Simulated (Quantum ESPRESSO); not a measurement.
BiClO under changes of volume

One of the cells (18.491 Å³/atom); the others are scaled copies at fixed shape and fractional positions:

```xyz
6
Lattice="3.8855 0.0000 0.0000 0.0000 3.8855 0.0000 0.0000 0.0000 7.3489" Properties=species:S:1:pos:R:3 pbc="T T T"
Bi    0.0000    1.9428    4.9308
Bi    1.9428    0.0000    2.4181
Cl    1.9428    0.0000    6.2671
Cl    0.0000    1.9428    1.0818
O     1.9428    1.9428    3.6745
O     0.0000    0.0000    3.6745
```

| Item | Value |
| --- | --- |
| Program | Quantum ESPRESSO 7.5 |
| Functional | LDA |
| Potentials or basis | PseudoDojo 0.4.1 SR LDA standard |
| Cutoff | 1143 eV |
| Density cutoff | 4572 eV |
| k mesh | 7 × 7 × 4 |
| Occupations | fermi-dirac, width 0.05 eV |
| Spin | no spin polarisation |

```tsv
volume (Å³/atom)	energy over the lowest point (meV/atom)	pressure (GPa)	gap on the mesh (eV)
17.382	?	?	?
17.752	0.95	1.6	2.50
18.121	0.00	-0.7	2.50
18.491	4.04	-2.8	2.49
18.861	12.55	-4.6	2.47
19.231	25.04	-6.2	2.46
19.601	41.08	-7.7	2.44
```

Question: What does the run at 17.382 Å³/atom give?

Answer: Energy over the lowest point 7.50 meV/atom; pressure 4.1 GPa; gap on the mesh 2.51 eV.

Worked out: A Birch-Murnaghan fit of order 3 (a polynomial in V^(-2/3)) to the other rows has its minimum at 18.00 Å³/atom with B0 = V·E''(V) = 109 GPa and B' = 4.6 at fixed shape and positions, which overstates the stiffness. It gives 7.51 meV/atom at 17.382 Å³/atom, against the run's 7.50, and -dE/dV = 4.2 GPa, against 4.1. 

Energies are extrapolated to zero smearing.

Caveats: spin-orbit coupling is left out, which as a rule narrows the gap of such compounds by several tenths of an eV; an odd mesh through Γ misses points on the zone boundary, where band edges often lie.

Run times: 7 timed runs behind this (LDA single point; inputs of 6 atoms) took 45 to 55 s of wall time each (median 46 s), on 2 MPI ranks of AMD EPYC 9R45 (Zen 5). Launch command: `OMP_NUM_THREADS=1 mpirun -n 2 pw.x -nk 2 -in pw.in > pw.out`. The hosts were shared with other jobs.
